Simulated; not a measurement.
Debugging a comparison of functionals at one structure of GaGe₃, space group Pm-3m (Python API).

`gage3_xc.py`
```python
# -*- coding: utf-8 -*-
"""Functional comparison for GaGe3 (totals differ with the potentials too)."""

import csv

import dft as az


def main():
    structure = (
        az.Lattice.of((4.278466, 0.0, 0.0), (0.0, 4.278466, 0.0), (0.0, 0.0, 4.278466))
        .atom("Ga", (0.0, 0.0, 0.0))
        .atom("Ge", (0.0, 0.5, 0.5))
        .atom("Ge", (0.5, 0.0, 0.5))
        .atom("Ge", (0.5, 0.5, 0.0))
    )

    setup = structure
    setup = setup.kpoints(6, 6, 6)
    setup = setup.basis(650)
    setup = setup.pseudopotentials("paw")
    setup = setup.occupations("Fermi-Dirac", width=0.15)
    setup = setup.stress()

    rows = []
    for value in ["pbe", "lda", "pbesol"]:
        data = setup.functional(value).run(threads=1, backend="cpu").report
        rows.append((value, data["free_energy_ev"] / len(data["lattice"]["sites"]), data["n_iterations"], sum(data["stress_gpa"][i][i] for i in range(3)) / 3, data["n_kpoints"]))

    with open("xc.csv", "w", newline="") as handle:
        writer = csv.writer(handle)
        writer.writerow(["functional", "F/atom (eV)", "iterations", "P (GPa)", "k-points"])
        writer.writerows([round(v, 5) if isinstance(v, float) else v for v in row] for row in rows)
    print(open("xc.csv").read())


if __name__ == "__main__":
    main()
```

Running `python gage3_xc.py` prints:
```text
Traceback (most recent call last):
  File "gage3_xc.py", line 38, in <module>
    main()
    ~~~~^^
  File "gage3_xc.py", line 19, in main
    setup = setup.kpoints(6, 6, 6)
            ^^^^^^^^^^^^^
AttributeError: 'Crystal' object has no attribute 'kpoints'
```

Find the fault and give the corrected script.

The fault: settings are called on the crystal, without .calculation(). The change:

```diff
--- before
+++ after
@@ -17,3 +17,3 @@
 
-    setup = structure
+    setup = structure.calculation()
     setup = setup.kpoints(6, 6, 6)
```

After the fix:

`python gage3_xc.py` gives:
```text
functional,F/atom (eV),iterations,P (GPa),k-points
pbe,-4166.75298,7,-0.14961,20
lda,-4088.27188,8,-4.98268,20
pbesol,-4125.70849,6,-3.52361,20
```

What to keep in mind:
- The mesh is modest for a metal, so energies can be off by several to tens of meV an atom and pressures by half a GPa or more; differences at equal mesh fare better.
- A Fermi-Dirac width this large means warm electrons, whose thermal share enters the free energy.
- Pressure is positive in compression.
- This cell is a computed structure, which may not be the phase found in nature.
- Total energies of different functionals can't be compared; pressures, moments and gaps at this one structure can.
- The whole script took 15 s on 1 thread of Arm Neoverse V2, with other jobs on the host, peak memory 0.46 GiB.
